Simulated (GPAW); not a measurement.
The system is Si.

```xyz
1
Lattice="2.6623 -0.0362 -0.0068 -1.3625 2.2318 0.0419 -0.0064 0.0418 2.4878" Properties=species:S:1:pos:R:3 pbc="T T T"
Si    0.0000    0.0000    0.0000
```

This isn't the form of Si at room conditions, which is diamond.

The cell isn't the ideal one: cell sheared at random, sigma 0.03, atoms nudged by 0.01 Å.

| Item | Value |
| --- | --- |
| Program | GPAW 26.7.0 |
| Task | relaxation of cell and atoms |
| Functional | SCAN |
| Dispersion | D4 |
| Potentials or basis | GPAW PAW data sets (gpaw-data 1.2.1) |
| Cutoff | 600 eV |
| Basis | pw |
| k mesh | 8 × 8 × 8 |
| Occupations | fermi-dirac, width 0.05 eV |
| Spin | no spin polarisation |

At the start: pressure -1.0 GPa; volume 14.65 Å³/atom.

Problem. Where does the relaxation end?

Solution. Over 12 steps the energy falls by 24.3 meV/atom and the volume is 14.57 Å³/atom (-0.6 %); space group P6/mmm (No. 191, to 0.05 Å).

The path:
| step | energy change (eV) | largest force (eV/Å) | pressure (GPa) | volume (Å³) |
| --- | --- | --- | --- | --- |
| 1 | 0.0000 | 0.0000 | -1.04 | 14.65 |
| 2 | -0.0085 | 0.0000 | -0.51 | 14.59 |
| 3 | -0.0155 | 0.0000 | 1.94 | 14.42 |
| 4 | -0.0214 | 0.0000 | 0.36 | 14.53 |
| 5 | -0.0222 | 0.0000 | 0.27 | 14.55 |
| 6 | 0.1313 | 0.0000 | -6.43 | 16.13 |
| 7 | -0.0182 | 0.0000 | 3.10 | 14.27 |
| 8 | -0.0140 | 0.0000 | -3.35 | 15.00 |
| 9 | -0.0215 | 0.0000 | 0.51 | 14.50 |
| 10 | -0.0238 | 0.0000 | 0.49 | 14.53 |
| 11 | -0.0241 | 0.0000 | 0.06 | 14.57 |
| 12 | -0.0243 | 0.0000 | 0.03 | 14.57 |

Final structure:
```yaml
crystal:
  lattice:
    - [2.64186, 0.00150, -0.00010]
    - [-1.31922, 2.28509, 0.00279]
    - [-0.00057, 0.00162, 2.41292]
  atoms:
    - { symbol: Si, position: [0.00000, 0.00000, 0.00000] }
```

Caveat: the real-space grid changes only in steps as the cell moves; the PAW data sets were made with another functional, which shifts forces and pressure a little; pairwise dispersion overbinds metals, which lowers pressure and volume.

Cost: the SCAN+D4 cell relaxation behind this took 12 min (wall time) on one thread of Arm Neoverse V2. The host was shared, so the time is rough.
